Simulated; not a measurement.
# Cl3H2O2Ta: Born-Oppenheimer dynamics

Aim: follow Cl3H2O2Ta for 30 steps at constant energy (1000 K) and see how far bonds stretch and how energy moves between motion and potential.

Program: an electronic-structure code, Gaussian basis. Level of theory: PBE/def2-SVP. These are calculated values, not measurements.

**1. Structure used throughout**

The structure was relaxed beforehand with PBE0-D4 in a triple-zeta def2 set. Ta takes the def2 core potential; no spin-orbit term is included.

SMILES `[OH][Ta]([OH])([Cl])([Cl])[Cl]`, 8 atoms, charge 0, spin multiplicity 1.

Atoms are counted from 1 here; the program's logs count them from 0.

Bond lengths: O1–Ta2 1.876 Å, O1–H7 0.962 Å, Ta2–O3 1.889 Å, Ta2–Cl4 2.294 Å, Ta2–Cl5 2.333 Å, Ta2–Cl6 2.329 Å, O3–H8 0.956 Å. Angles: Ta2–O1–H7 122.5°, O1–Ta2–O3 91.3°, O1–Ta2–Cl4 115.0°, O1–Ta2–Cl5 90.7°, O1–Ta2–Cl6 122.0°, O3–Ta2–Cl4 92.6°, O3–Ta2–Cl5 173.3°, O3–Ta2–Cl6 86.1°, Cl4–Ta2–Cl5 92.3°, Cl4–Ta2–Cl6 123.0°, Cl5–Ta2–Cl6 87.4°, Ta2–O3–H8 143.2°.

As a file:

```
O     1.6659   -0.1657   -0.4828
Ta   -0.1663    0.2068   -0.3342
O    -0.3199   -0.9320    1.1646
Cl   -1.5318   -1.1191   -1.6145
Cl   -0.0049    1.8205   -2.0117
Cl   -0.9743    1.8873    1.0605
H     2.1242   -0.7556    0.1227
H    -0.7005   -0.9993    2.0395
```

**2. Dynamics**

in.yaml

```yaml
crystal:
  periodic: [false, false, false]
  atoms:
    - {symbol: O, position_ang: [1.665854, -0.165689, -0.482790]}
    - {symbol: Ta, position_ang: [-0.166311, 0.206757, -0.334175]}
    - {symbol: O, position_ang: [-0.319889, -0.932045, 1.164562]}
    - {symbol: Cl, position_ang: [-1.531806, -1.119098, -1.614518]}
    - {symbol: Cl, position_ang: [-0.004934, 1.820541, -2.011690]}
    - {symbol: Cl, position_ang: [-0.974324, 1.887315, 1.060517]}
    - {symbol: H, position_ang: [2.124155, -0.755568, 0.122741]}
    - {symbol: H, position_ang: [-0.700545, -0.999313, 2.039452]}
basis:
  gaussian: {orbitals: def2-SVP}
hamiltonian: {xc: {name: PBE}}
md: {timestep: 2 fs, n_steps: 30, ensemble: nve, temperature: 1000, initial_velocities: maxwell_boltzmann, seed: 348}
```

Started as:

```sh
> dft run in.yaml --threads 4 --pin off --events-out ev --progress --plain --max-ram 11315MiB
```

Output:

```text
Functional definition: PBE
  name "PBE"
  cite "Perdew, Burke & Ernzerhof, Phys. Rev. Lett. 77, 3865 (1996) doi:10.1103/PhysRevLett.77.3865"
  parent pbe
  parameter kappa = 0.804
  parameter beta = 0.06672455060314922
  exchange = pbe_x(kappa = kappa, mu = beta*pi^2/3)
  correlation = pbe_c(beta = beta)
1291 factors; their error is unknown
mean field evaluation 1: about -43208.7898 eV, gradient 8.2e1 eV
mean field evaluation 2: about -42951.7469 eV, gradient 3.2e2 eV
mean field evaluation 4: about -43219.0032 eV, gradient 2.7e1 eV
mean field evaluation 8: about -43220.7962 eV, gradient 5.2e-1 eV
mean field evaluation 16: about -43220.7299 eV, gradient 1.1e-3 eV
mean field -43220.72986590 eV, -1588.3325265088 hartree, gradient 1.2e-5 eV, S^2 0.000000; 0 other end points of the search recorded, 0 dependent functions left out
the calculation of the forces begins
reference -43220.72993011 eV, -1588.3325288687 hartree; 41, 41 occupied and 83, 83 virtual orbitals, 1291 factors
md step     0: t =     0.00 fs  T =  1000.0 K  F+E_penalty+E_count = -43220.72986590 eV  E_kin = 0.775560 eV  conserved = -43219.95430590 eV  (31 SCF iters)
these checks for a lower state are left out or cut short: starts, cluster_reference, orbital_swaps, neighbouring_geometries, increment
1291 factors; their error is unknown
mean field -43220.65009918 eV, -1588.3295951360 hartree, gradient 1.7e-5 eV, S^2 0.000000; 0 other end points of the search recorded, 0 dependent functions left out
the calculation of the forces begins
reference -43220.65016318 eV, -1588.3295974881 hartree; 41, 41 occupied and 83, 83 virtual orbitals, 1291 factors
md step     1: t =     2.00 fs  T =   927.7 K  F+E_penalty+E_count = -43220.65009918 eV  E_kin = 0.719476 eV  conserved = -43219.93062365 eV  (37 SCF iters)
these checks for a lower state are left out or cut short: starts, cluster_reference, orbital_swaps, neighbouring_geometries, increment
1291 factors; their error is unknown
mean field evaluation 32: about -43220.5989 eV, gradient 3.0e-1 eV
mean field -43220.59956499 eV, -1588.3277380389 hartree, gradient 1.1e-5 eV, S^2 0.000000; 0 other end points of the search recorded, 0 dependent functions left out
the calculation of the forces begins
reference -43220.59962886 eV, -1588.3277403858 hartree; 41, 41 occupied and 83, 83 virtual orbitals, 1291 factors
md step     2: t =     4.00 fs  T =   851.9 K  F+E_penalty+E_count = -43220.59956499 eV  E_kin = 0.660733 eV  conserved = -43219.93883199 eV  (33 SCF iters)
[... from here on, the SCF cycles and remarks between the steps are left out ...]
md step     3: t =     6.00 fs  T =   711.1 K  F+E_penalty+E_count = -43220.48173942 eV  E_kin = 0.551528 eV  conserved = -43219.93021148 eV  (33 SCF iters)
md step     4: t =     8.00 fs  T =   616.1 K  F+E_penalty+E_count = -43220.42617974 eV  E_kin = 0.477831 eV  conserved = -43219.94834842 eV  (32 SCF iters)
md step     5: t =    10.00 fs  T =   537.1 K  F+E_penalty+E_count = -43220.34808952 eV  E_kin = 0.416537 eV  conserved = -43219.93155242 eV  (32 SCF iters)
md step     6: t =    12.00 fs  T =   545.1 K  F+E_penalty+E_count = -43220.35918087 eV  E_kin = 0.422721 eV  conserved = -43219.93645977 eV  (33 SCF iters)
md step     7: t =    14.00 fs  T =   574.7 K  F+E_penalty+E_count = -43220.38596677 eV  E_kin = 0.445726 eV  conserved = -43219.94024071 eV  (32 SCF iters)
md step     8: t =    16.00 fs  T =   620.3 K  F+E_penalty+E_count = -43220.42884519 eV  E_kin = 0.481086 eV  conserved = -43219.94775920 eV  (32 SCF iters)
md step     9: t =    18.00 fs  T =   637.4 K  F+E_penalty+E_count = -43220.43434011 eV  E_kin = 0.494366 eV  conserved = -43219.93997396 eV  (33 SCF iters)
md step    10: t =    20.00 fs  T =   624.7 K  F+E_penalty+E_count = -43220.42176326 eV  E_kin = 0.484458 eV  conserved = -43219.93730541 eV  (33 SCF iters)
md step    11: t =    22.00 fs  T =   594.1 K  F+E_penalty+E_count = -43220.40791816 eV  E_kin = 0.460797 eV  conserved = -43219.94712068 eV  (34 SCF iters)
md step    12: t =    24.00 fs  T =   531.2 K  F+E_penalty+E_count = -43220.35105097 eV  E_kin = 0.412012 eV  conserved = -43219.93903901 eV  (33 SCF iters)
md step    13: t =    26.00 fs  T =   472.6 K  F+E_penalty+E_count = -43220.30458678 eV  E_kin = 0.366491 eV  conserved = -43219.93809533 eV  (34 SCF iters)
md step    14: t =    28.00 fs  T =   395.4 K  F+E_penalty+E_count = -43220.23690526 eV  E_kin = 0.306628 eV  conserved = -43219.93027763 eV  (33 SCF iters)
md step    15: t =    30.00 fs  T =   366.3 K  F+E_penalty+E_count = -43220.23090864 eV  E_kin = 0.284093 eV  conserved = -43219.94681580 eV  (34 SCF iters)
md step    16: t =    32.00 fs  T =   323.9 K  F+E_penalty+E_count = -43220.17834940 eV  E_kin = 0.251180 eV  conserved = -43219.92716937 eV  (34 SCF iters)
md step    17: t =    34.00 fs  T =   337.4 K  F+E_penalty+E_count = -43220.19455790 eV  E_kin = 0.261669 eV  conserved = -43219.93288924 eV  (33 SCF iters)
md step    18: t =    36.00 fs  T =   340.1 K  F+E_penalty+E_count = -43220.18612074 eV  E_kin = 0.263799 eV  conserved = -43219.92232148 eV  (34 SCF iters)
md step    19: t =    38.00 fs  T =   420.5 K  F+E_penalty+E_count = -43220.26995123 eV  E_kin = 0.326140 eV  conserved = -43219.94381079 eV  (33 SCF iters)
md step    20: t =    40.00 fs  T =   482.9 K  F+E_penalty+E_count = -43220.29051808 eV  E_kin = 0.374506 eV  conserved = -43219.91601227 eV  (33 SCF iters)
md step    21: t =    42.00 fs  T =   606.1 K  F+E_penalty+E_count = -43220.39538825 eV  E_kin = 0.470076 eV  conserved = -43219.92531221 eV  (32 SCF iters)
md step    22: t =    44.00 fs  T =   677.7 K  F+E_penalty+E_count = -43220.44104483 eV  E_kin = 0.525597 eV  conserved = -43219.91544828 eV  (33 SCF iters)
md step    23: t =    46.00 fs  T =   775.4 K  F+E_penalty+E_count = -43220.54317813 eV  E_kin = 0.601350 eV  conserved = -43219.94182816 eV  (32 SCF iters)
md step    24: t =    48.00 fs  T =   774.4 K  F+E_penalty+E_count = -43220.50711708 eV  E_kin = 0.600618 eV  conserved = -43219.90649868 eV  (32 SCF iters)
md step    25: t =    50.00 fs  T =   765.1 K  F+E_penalty+E_count = -43220.50526457 eV  E_kin = 0.593349 eV  conserved = -43219.91191549 eV  (38 SCF iters)
md step    26: t =    52.00 fs  T =   655.8 K  F+E_penalty+E_count = -43220.40908603 eV  E_kin = 0.508579 eV  conserved = -43219.90050660 eV  (32 SCF iters)
md step    27: t =    54.00 fs  T =   586.8 K  F+E_penalty+E_count = -43220.38388298 eV  E_kin = 0.455069 eV  conserved = -43219.92881445 eV  (33 SCF iters)
md step    28: t =    56.00 fs  T =   494.9 K  F+E_penalty+E_count = -43220.26819952 eV  E_kin = 0.383787 eV  conserved = -43219.88441211 eV  (32 SCF iters)
md step    29: t =    58.00 fs  T =   510.2 K  F+E_penalty+E_count = -43220.27682195 eV  E_kin = 0.395657 eV  conserved = -43219.88116496 eV  (32 SCF iters)
these checks for a lower state are left out or cut short: starts, cluster_reference, orbital_swaps, neighbouring_geometries, increment
1291 factors; their error is unknown
mean field evaluation 256: about -43220.2776 eV, gradient 1.6e-5 eV
mean field -43220.27755392 eV, -1588.3159043503 hartree, gradient 1.6e-5 eV, S^2 0.000000; 0 other end points of the search recorded, 0 dependent functions left out
the calculation of the forces begins
reference -43220.27761713 eV, -1588.3159066732 hartree; 41, 41 occupied and 83, 83 virtual orbitals, 1291 factors
1291 factors; their error is unknown
mean field -43220.27755392 eV, -1588.3159043503 hartree, gradient 1.6e-5 eV, S^2 0.000000; 1 other end points of the search recorded, 0 dependent functions left out
the calculation of the forces begins
reference -43220.27761713 eV, -1588.3159066732 hartree; 41, 41 occupied and 83, 83 virtual orbitals, 1291 factors
md step    30: t =    60.00 fs  T =   518.6 K  F+E_penalty+E_count = -43220.27755392 eV  E_kin = 0.402227 eV  conserved = -43219.87532710 eV  (32 SCF iters)
Total energy: -43220.27761713 eV, -1588.3159066732 hartree
Atom 0 at     1.558084    -0.327010    -0.604763 Å, force     5.696527    -1.756882     0.998158 eV/Å
Atom 1 at    -0.126764     0.193273    -0.381745 Å, force    -4.649246    -0.575859     1.678946 eV/Å
Atom 2 at    -0.246749    -0.720457     1.373026 Å, force     0.326825     0.308517    -0.695438 eV/Å
Atom 3 at    -1.665211    -1.210895    -1.513132 Å, force     0.656348     0.543975     0.247961 eV/Å
Atom 4 at     0.085709     1.979088    -1.810979 Å, force     0.168378     0.483433    -0.856667 eV/Å
Atom 5 at    -1.127862     1.841912     0.962929 Å, force    -0.313327     0.620179     0.456049 eV/Å
Atom 6 at     2.403804    -0.558760    -0.053869 Å, force    -1.975691     0.521257    -1.378185 eV/Å
Atom 7 at    -0.626164    -0.324210     2.190305 Å, force     0.090185    -0.144620    -0.450824 eV/Å
Dipole moment:     0.659746    -0.283848     0.359441 e Å
```


**3. Frames and traces**

Every 2 steps, with energies from the start:

| time (fs) | T (K) | potential (meV) | conserved (meV) | O1–Ta2 (Å) |
| --- | --- | --- | --- | --- |
| 0.0 | 1000 | 0.0 | 0.00 | 1.876 |
| 4.0 | 852 | 130.3 | 15.47 | 1.812 |
| 8.0 | 616 | 303.7 | 5.96 | 1.781 |
| 12.0 | 545 | 370.7 | 17.85 | 1.791 |
| 16.0 | 620 | 301.0 | 6.55 | 1.841 |
| 20.0 | 625 | 308.1 | 17.00 | 1.906 |
| 24.0 | 531 | 378.8 | 15.27 | 1.972 |
| 28.0 | 395 | 493.0 | 24.03 | 2.015 |
| 32.0 | 324 | 551.5 | 27.14 | 2.037 |
| 36.0 | 340 | 543.7 | 31.99 | 2.024 |
| 40.0 | 483 | 439.3 | 38.29 | 1.989 |
| 44.0 | 678 | 288.8 | 38.86 | 1.923 |
| 48.0 | 774 | 222.7 | 47.81 | 1.855 |
| 52.0 | 656 | 320.8 | 53.80 | 1.788 |
| 56.0 | 495 | 461.7 | 69.89 | 1.765 |
| 60.0 | 519 | 452.3 | 78.98 | 1.777 |

Positions (Å) and forces (eV/Å) at 60.0 fs:

```xyz
8

O     1.558   -0.327   -0.605    5.697   -1.757    0.998
Ta   -0.127    0.193   -0.382   -4.649   -0.576    1.679
O    -0.247   -0.720    1.373    0.327    0.309   -0.695
Cl   -1.665   -1.211   -1.513    0.656    0.544    0.248
Cl    0.086    1.979   -1.811    0.168    0.483   -0.857
Cl   -1.128    1.842    0.963   -0.313    0.620    0.456
H     2.404   -0.559   -0.054   -1.976    0.521   -1.378
H    -0.626   -0.324    2.190    0.090   -0.145   -0.451
```

**4. Results**

| quantity | value |
| --- | --- |
| length | 30 steps of 2.0 fs |
| temperature, first and last frame | 1000, 519 K |
| temperature, second half | mean 540 K, from 324 to 775 K |
| swing of the potential | 552 meV |
| largest change of the conserved energy | 78.98 meV |
| range of O1–Ta2 | 1.763 to 2.037 Å |

What this shows: The conserved energy moves by 78.98 meV, 14.3 % of the potential's swing: the step is long for the fastest motion. O1–Ta2 swings most, by 0.27 Å; no bond breaks. A run of 60 fs gives no averages.

Cost: a run of the calculation behind this (8 atoms in its input) took 47 s (wall time) on 4 threads of Arm Neoverse V2. The host was shared, and the program was a development build.
